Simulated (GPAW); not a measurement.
# TeAs (Fm-3m) in GPAW: convergence with basis set

Aim: find how far basis set must go before the results for TeAs settle, at LDA. This setting moves, with any that are tied to it; all else stays.

All numbers are computed with GPAW 26.7.0; they aren't measurements. Logs are shortened: lines on timing, memory, paths and dates and some standing lists are left out, and cuts for length are marked. The log counts tension as positive stress, the text compression.

### 1 The crystal as given

Symmetry: Fm-3m, No. 225, cubic system. Conventional cell: a = 5.935 Å, b = 5.935 Å, c = 5.935 Å, α = 90.00°, β = 90.00°, γ = 90.00°. Te (site symmetry m-3m) has 6 As at 2.97 Å as nearest neighbours. As (site symmetry m-3m) is surrounded by 6 Te at 2.97 Å.

The cell comes from a database or a generator and needn't be the stable form of this composition.

### 2 With basis set lcao:sz(dzp)

run.py reads:

```python
from ase.dft.bandgap import bandgap
from ase.io import read, write
from gpaw import GPAW

atoms = read('POSCAR')

calc = GPAW(mode='lcao',
            h=0.16,
            basis='sz(dzp)',
            xc='LDA',
            kpts={'size': (8, 8, 8), 'gamma': True},
            occupations={'name': 'fermi-dirac', 'width': 0.05},
            convergence={'density': 1e-05, 'energy': 1e-05},
            maxiter=100,
            txt='gpaw.txt')
atoms.calc = calc
energy = atoms.get_potential_energy()
forces = atoms.get_forces()
calc.write('gs.gpw')
write('result.traj', atoms)
print(f'Energy: {energy:.6f} eV')
print('Forces (eV/A):')
print(forces.round(4))
print('Fermi level:', round(calc.get_fermi_level(), 4), 'eV')
print(f'Gap: {bandgap(calc)[0]:.4f} eV, direct: {bandgap(calc, direct=True)[0]:.4f} eV')
```

POSCAR reads:

```
TeAs
1.0
    0.0000000000      2.9676670000      2.9676670000
    2.9676670000      0.0000000000      2.9676670000
    2.9676670000      2.9676670000      0.0000000000
Te As
1 1
Direct
    0.5000000000      0.5000000000      0.5000000000
    0.0000000000      0.0000000000      0.0000000000
```

Potentials or basis: the program's PAW data sets (release 1.2.1) made for this functional, lcao:sz(dzp).

The run is started by

```sh
> OMP_NUM_THREADS=1 python run.py
```

Wall time 8.6 s (1 thread of Arm Neoverse V1, shared host); peak memory 0.16 GiB.

What came out:

```yaml
Free_energy: -8.1216 eV
Band_gap_on_the_k_mesh: none (metal or under the smearing width)
```

### 3 With basis set lcao:szp(dzp)

Edit run.py of step 2 so:

```diff
@@ -8,3 +8,3 @@
             h=0.16,
-            basis='sz(dzp)',
+            basis='szp(dzp)',
             xc='LDA',
```

POSCAR is that of step 2.

Potentials or basis: the program's PAW data sets (release 1.2.1) made for this functional, lcao:szp(dzp).

The run is started by

```sh
> OMP_NUM_THREADS=1 python run.py
```

It took 25 s on 1 thread of Arm Neoverse V1, shared host; peak memory 0.17 GiB.

Results:

```yaml
Free_energy: -8.5812 eV
Band_gap_on_the_k_mesh: none (metal or under the smearing width)
```

### 4 With basis set lcao:dz(dzp)

Edit run.py of step 3 so:

```diff
@@ -8,3 +8,3 @@
             h=0.16,
-            basis='szp(dzp)',
+            basis='dz(dzp)',
             xc='LDA',
```

POSCAR is that of step 3.

Potentials or basis: the program's PAW data sets (release 1.2.1) made for this functional, lcao:dz(dzp).

The run is started by

```sh
> OMP_NUM_THREADS=1 python run.py
```

It took 12 s on 1 thread of Arm Neoverse V1, shared host; peak memory 0.16 GiB.

Results:

| Item | Value |
| --- | --- |
| Free energy | -8.3730 eV |
| Band gap on the k mesh | none (metal or under the smearing width) |

### 5 With basis set lcao:dzp

Edit run.py of step 4 so:

```diff
@@ -8,3 +8,3 @@
             h=0.16,
-            basis='dz(dzp)',
+            basis='dzp',
             xc='LDA',
```

POSCAR is that of step 4.

Potentials or basis: the program's PAW data sets (release 1.2.1) made for this functional, lcao:dzp.

The run is started by

```sh
> OMP_NUM_THREADS=1 python run.py
```

Run time: 30 s. Hardware: 1 thread of Arm Neoverse V1, shared host; peak memory 0.17 GiB.

It converged, with:

```yaml
Free_energy: -8.7044 eV
Band_gap_on_the_k_mesh: none (metal or under the smearing width)
```

### 6 With basis set fd

Edit run.py of step 5 so:

```diff
@@ -6,5 +6,4 @@
 
-calc = GPAW(mode='lcao',
+calc = GPAW(mode='fd',
             h=0.16,
-            basis='dzp',
             xc='LDA',
@@ -12,2 +11,3 @@
             occupations={'name': 'fermi-dirac', 'width': 0.05},
+            nbands=13,
             convergence={'density': 1e-05, 'energy': 1e-05},
```

POSCAR is that of step 5.

Potentials or basis: the program's PAW data sets (release 1.2.1) made for this functional, fd.

The run is started by

```sh
> OMP_NUM_THREADS=1 python run.py
```

Run time: 20 s. Hardware: 1 thread of Arm Neoverse V1, shared host; peak memory 0.22 GiB.

It converged, with:

```yaml
Free_energy: -9.0947 eV
Band_gap_on_the_k_mesh: none (metal or under the smearing width)
```

### 7 With basis set pw

Edit run.py of step 6 so:

```diff
@@ -2,3 +2,4 @@
 from ase.io import read, write
-from gpaw import GPAW
+from ase.units import GPa
+from gpaw import GPAW, PW
 
@@ -6,4 +7,3 @@
 
-calc = GPAW(mode='fd',
-            h=0.16,
+calc = GPAW(mode=PW(600),
             xc='LDA',
@@ -18,2 +18,3 @@
 forces = atoms.get_forces()
+stress = atoms.get_stress()
 calc.write('gs.gpw')
@@ -23,2 +24,3 @@
 print(forces.round(4))
+print('Stress (GPa):', (stress / GPa).round(3))
 print('Fermi level:', round(calc.get_fermi_level(), 4), 'eV')
```

POSCAR is that of step 6.

Potentials or basis: the program's PAW data sets (release 1.2.1) made for this functional, pw.

The run is started by

```sh
> OMP_NUM_THREADS=1 python run.py
```

gpaw.txt:

```text
__  _  _
 | _ |_)|_||  |
 |__||  | ||/\| - 26.7.0

Input parameters:
  mode=PW(ecut=600.0),
  convergence={'density': 1e-05, 'energy': 1e-05},
  kpts=MonkhorstPack(size=(8, 8, 8), gamma=True),
  maxiter=100,
  nbands=13,
  occupations=Occupations(name='fermi-dirac', width=0.05),
  xc=XC(name='LDA')

Diagonalizing LCAO Hamiltonian
Converting LCAO to pw mode

                Te

       As

Atoms  # Å, Bohr magnetons
|   | symbol |        x |        y |        z |    initial magnetic moments |
|---|--------|----------|----------|----------|-----------------------------|
| 0 |     Te | 2.967667 | 2.967667 | 2.967667 | ( 0.0000,  0.0000,  0.0000) |
| 1 |     As | 0.000000 | 0.000000 | 0.000000 | ( 0.0000,  0.0000,  0.0000) |

Unit cell  # Å
| periodic |        x |        y |        z |  lengths |    angles |
|----------|----------|----------|----------|----------|-----------|
|      yes | 0.000000 | 2.967667 | 2.967667 | 4.196915 | 60.000000 |
|      yes | 2.967667 | 0.000000 | 2.967667 | 4.196915 | 60.000000 |
|      yes | 2.967667 | 2.967667 | 0.000000 | 4.196915 | 60.000000 |

Number of symmetries: 48
Symmetry operations  # r_c * U_cc + t_c -> r_c
|    | kind |            matrix            |
|----|------|------------------------------|
|  0 |  σ   |  1, 0, 0,  1, 0,-1,  1,-1, 0 |
|  1 |  C2  |  1, 0, 0,  1,-1, 0,  1, 0,-1 |
|  2 |  E   |  1, 0, 0,  0, 1, 0,  0, 0, 1 |
|  3 |  σ   |  1, 0, 0,  0, 0, 1,  0, 1, 0 |
|  4 |  C4  |  1, 0,-1,  1, 0, 0,  1,-1, 0 |
|  5 |  S6  |  1, 0,-1,  1,-1, 0,  1, 0, 0 |
|  6 |  σ   |  1, 0,-1,  0, 1,-1,  0, 0,-1 |
|  7 |  C3  |  1, 0,-1,  0, 0,-1,  0, 1,-1 |
|  8 |  S6  |  1,-1, 0,  1, 0, 0,  1, 0,-1 |
|  9 |  C4  |  1,-1, 0,  1, 0,-1,  1, 0, 0 |
| 10 |  C3  |  1,-1, 0,  0,-1, 1,  0,-1, 0 |
| 11 |  σ   |  1,-1, 0,  0,-1, 0,  0,-1, 1 |
| 12 |  σ   |  0, 1, 0,  1, 0, 0,  0, 0, 1 |
| 13 |  C4  |  0, 1, 0,  0, 1,-1, -1, 1, 0 |
| 14 |  C3  |  0, 1, 0,  0, 0, 1,  1, 0, 0 |
| 15 |  S6  |  0, 1, 0, -1, 1, 0,  0, 1,-1 |
| 16 |  C2  |  0, 1,-1,  1, 0,-1,  0, 0,-1 |
| 17 |  σ   |  0, 1,-1,  0, 1, 0, -1, 1, 0 |
| 18 |  S4  |  0, 1,-1,  0, 0,-1,  1, 0,-1 |
| 19 |  C4  |  0, 1,-1, -1, 1, 0,  0, 1, 0 |
| 20 |  C3  |  0, 0, 1,  1, 0, 0,  0, 1, 0 |
| 21 |  σ   |  0, 0, 1,  0, 1, 0,  1, 0, 0 |
| 22 |  S6  |  0, 0, 1,  0,-1, 1, -1, 0, 1 |
| 23 |  C4  |  0, 0, 1, -1, 0, 1,  0,-1, 1 |
| 24 |  S4  |  0, 0,-1,  1, 0,-1,  0, 1,-1 |
| 25 |  C3  |  0, 0,-1,  0, 1,-1,  1, 0,-1 |
| 26 |  C2  |  0, 0,-1,  0,-1, 0, -1, 0, 0 |
| 27 |  S6  |  0, 0,-1, -1, 0, 0,  0,-1, 0 |
| 28 |  S4  |  0,-1, 1,  1,-1, 0,  0,-1, 0 |
| 29 |  C4  |  0,-1, 1,  0, 0, 1, -1, 0, 1 |
| 30 |  C2  |  0,-1, 1,  0,-1, 0,  1,-1, 0 |
| 31 |  σ   |  0,-1, 1, -1, 0, 1,  0, 0, 1 |
| 32 |  C3  |  0,-1, 0,  1,-1, 0,  0,-1, 1 |
| 33 |  S6  |  0,-1, 0,  0, 0,-1, -1, 0, 0 |
| 34 |  S4  |  0,-1, 0,  0,-1, 1,  1,-1, 0 |
| 35 |  C2  |  0,-1, 0, -1, 0, 0,  0, 0,-1 |
| 36 |  C2  | -1, 1, 0,  0, 1, 0,  0, 1,-1 |
| 37 |  S6  | -1, 1, 0,  0, 1,-1,  0, 1, 0 |
| 38 |  S4  | -1, 1, 0, -1, 0, 1, -1, 0, 0 |
| 39 |  C3  | -1, 1, 0, -1, 0, 0, -1, 0, 1 |
| 40 |  S6  | -1, 0, 1,  0, 0, 1,  0,-1, 1 |
| 41 |  C2  | -1, 0, 1,  0,-1, 1,  0, 0, 1 |
| 42 |  C3  | -1, 0, 1, -1, 1, 0, -1, 0, 0 |
| 43 |  S4  | -1, 0, 1, -1, 0, 0, -1, 1, 0 |
| 44 |  C2  | -1, 0, 0,  0, 0,-1,  0,-1, 0 |
| 45 |  i   | -1, 0, 0,  0,-1, 0,  0, 0,-1 |
| 46 |  σ   | -1, 0, 0, -1, 1, 0, -1, 0, 1 |
| 47 |  C2  | -1, 0, 0, -1, 0, 1, -1, 1, 0 |

BZ-sampling:
  Number of BZ points: 512
  Number of IBZ points: 29

  Monkhorst-Pack size: [8, 8, 8]
  Monkhorst-Pack shift: [0.0625, 0.0625, 0.0625]

K-points  # in reciprocal-cell coordinates
|     |                                coordinates |     weight |
|-----|--------------------------------------------|------------|
|   0 | (  0.00000000,   0.00000000,   0.00000000) | 0.00195312 |
|   1 | (  0.12500000,   0.12500000,   0.00000000) | 0.01171875 |
|   2 | (  0.12500000,   0.12500000,   0.12500000) | 0.01562500 |
|   3 | (  0.25000000,   0.12500000,   0.12500000) | 0.02343750 |
|   4 | (  0.25000000,   0.25000000,   0.00000000) | 0.01171875 |
|   5 | (  0.25000000,   0.25000000,   0.12500000) | 0.04687500 |
|   6 | (  0.25000000,   0.25000000,   0.25000000) | 0.01562500 |
|   7 | (  0.37500000,   0.25000000,  -0.37500000) | 0.04687500 |
|   8 | (  0.37500000,   0.25000000,   0.12500000) | 0.04687500 |
|   9 | (  0.37500000,   0.25000000,   0.25000000) | 0.04687500 |
| ... |                                            |            |
|  28 | (  0.50000000,   0.50000000,   0.50000000) | 0.00781250 |

Plane wave coefficients: 1807
Cutoff: 600.0 eV

Spin-components: 1 (collinear spins)
Bands:           13
Projectors:      10
Spin-degeneracy: 2
Datatype:        complex128

Parallelization:
  kpt:    1
  domain: 1
  band:   1

Density:
  Valence electrons: 11.0
  Components: 1
  Grid points: [24 24 24]
  Charge: 0.0  # |e|

Potential:
  Grid points: [24 24 24]

species:
  Te:
    name:    Tellurium
    Z:       52.0
    valence: 6
    core:    46
    charge:  0.0  # [|e|]
    compensation charges:
      type: gauss
      rc: 0.36  # [Å]
      lmax: 2
    cutoffs:
      filter: 2.09  # [Å]
      core: 3.17  # [Å]
    projectors
    | kind |    occ | energy [eV] | rcut [Å] |
    |------|--------|-------------|----------|
    |   5s |  2.000 |     -15.337 |    1.180 |
    |   5p |  4.000 |      -6.113 |    1.196 |
    |    s |        |      11.875 |    1.180 |
    |    p |        |      21.098 |    1.196 |
    |    d |        |       0.000 |    1.238 |

    Using partial waves for Te as LCAO basis

  As:
    name:    Arsenic
    Z:       33.0
    valence: 5
    core:    28
    charge:  0.0  # [|e|]
    compensation charges:
      type: gauss
      rc: 0.33  # [Å]
      lmax: 2
    cutoffs:
      filter: 1.87  # [Å]
      core: 2.96  # [Å]
    projectors
    | kind |    occ | energy [eV] | rcut [Å] |
    |------|--------|-------------|----------|
    |   4s |  2.000 |     -14.691 |    1.058 |
    |   4p |  3.000 |      -5.342 |    1.058 |
    |    s |        |      12.520 |    1.058 |
    |    p |        |      21.869 |    1.058 |
    |    d |        |       0.000 |    1.058 |

    Using partial waves for As as LCAO basis

Reference energy: -246057.403967  # eV

eigensolver:
  PPCG
  Converge bands: occupied
  niter=2

density mixing:
  MSR1-Mixer
  Pratt-step length: 0.05
  Maximum mixing coefficient: 0.75
  Old densities: 10
  SVD Regularization: 0.005
  Good broyden scale: 1.0
  Trust region scale: 1.0
  Backstep threshold: 4.0
  History deletion threshold: 6.0
  Fourier metric: weight=20.0, sigma=0.015

occupation numbers:
  Fermi-Dirac:
    width: 0.0500  # eV

poisson solver:
  ecut: 4800.0  # eV

xc functional:
  name: None

convergence criteria:
[... 6 lines left out ...]
|iter     | |      energy | eigst |  dens |
|---------|-|-------------|-------|-------|
|iter:   1| |   -9.134413 | -0.47 |       |
|iter:   2| |   -9.132053 | -2.59 | -1.33 |
|iter:   3| |   -9.112832 | -3.35 | -1.36 |
|iter:   4| |   -9.112029 | -5.02 | -1.92 |
|iter:   5| |   -9.111949 | -5.48 | -2.49 |
|iter:   6| |   -9.111956c| -6.10 | -3.06 |
|iter:   7| |   -9.111957c| -7.20 | -3.69 |
|iter:   8| |   -9.111957c| -7.94c| -4.65 |
|iter:   9| |   -9.111957c| -8.88c| -5.61c|

Converged in 9 steps
Energy contributions relative to reference atoms: (reference = -246057.403967)

Energy contributions:
  Kinetic:           7.268263
  Coulomb:          -7.686021
  Zero:              0.068379
  External:          0.000000
  Xc:               -8.758591
  Entropy:          -0.007975
  Spinorbit:         0.000000
  ----------------------------
  Free energy:      -9.115944
  Extrapolated:     -9.111957

dipole moment: (-19.867787, -19.867787, -19.867787)  # |e|*Ang

Fermi level: 6.513
Eigenvalues  # (at kpt = [0.000, 0.000, 0.000])
| band index |      eig [eV] | occ [0-2] |
|------------|---------------|-----------|
|          0 |        -7.641 |     2.000 |
|          1 |        -0.576 |     2.000 |
|          2 |         4.027 |     2.000 |
|          3 |         4.027 |     2.000 |
|          4 |         4.027 |     2.000 |
|          5 |         8.872 |     0.000 |
|          6 |         8.872 |     0.000 |
|          7 |         8.872 |     0.000 |
|          8 |        11.641 |     0.000 |
|          9 |        11.641 |     0.000 |
|         10 |        11.641 |     0.000 |
|         11 |        13.779 |     0.000 |
|         12 |        13.814 |     0.000 |

No gap
No difference between direct/indirect transitions

Forces  # eV/Ang
|       x |        y |        z |
|---------|----------|----------|
| 0.00000 | -0.00000 | -0.00000 |  # Te   0
| 0.00000 |  0.00000 | -0.00000 |  # As   1

Stress tensor  # eV/Ang^3
|         x |         y |         z |
|-----------|-----------|-----------|
|  0.026723 | -0.000000 | -0.000000 |
| -0.000000 |  0.026723 |  0.000000 |
| -0.000000 |  0.000000 |  0.026723 |

# Writing to gs.gpw (mode='')
```

stdout:

```text
Energy: -9.111957 eV
Forces (eV/A):
[[ 0. -0. -0.]
 [ 0.  0. -0.]]
Stress (GPa): [ 4.281  4.281  4.281  0.    -0.    -0.   ]
Fermi level: 6.5128 eV
Gap: 0.0000 eV, direct: 0.0000 eV
```

Run time: 12 s. Hardware: 1 thread of Arm Neoverse V1, shared host; peak memory 0.15 GiB.

Results:

* Free energy: -9.1159 eV
* Pressure: -4.3 GPa
* Band gap on the k mesh: none (metal or under the smearing width)

### 8 Result

```
    basis set  energy less the tightest run, at zero smearing (meV/atom)  SCF cycles  CPU time (s)  peak memory (GiB)
 lcao:sz(dzp)                                                     497.03           7           8.6               0.16
lcao:szp(dzp)                                                     267.42           7            25               0.17
 lcao:dz(dzp)                                                     371.58           8            12               0.16
     lcao:dzp                                                     205.89           7            30               0.17
           fd                                                      10.61           9            20               0.22
           pw                                                       0.00           9            12               0.15
```

Not settled before the last step: the energy (to 1 meV/atom). The tightest run that finished is the yardstick and may itself not be fully converged.
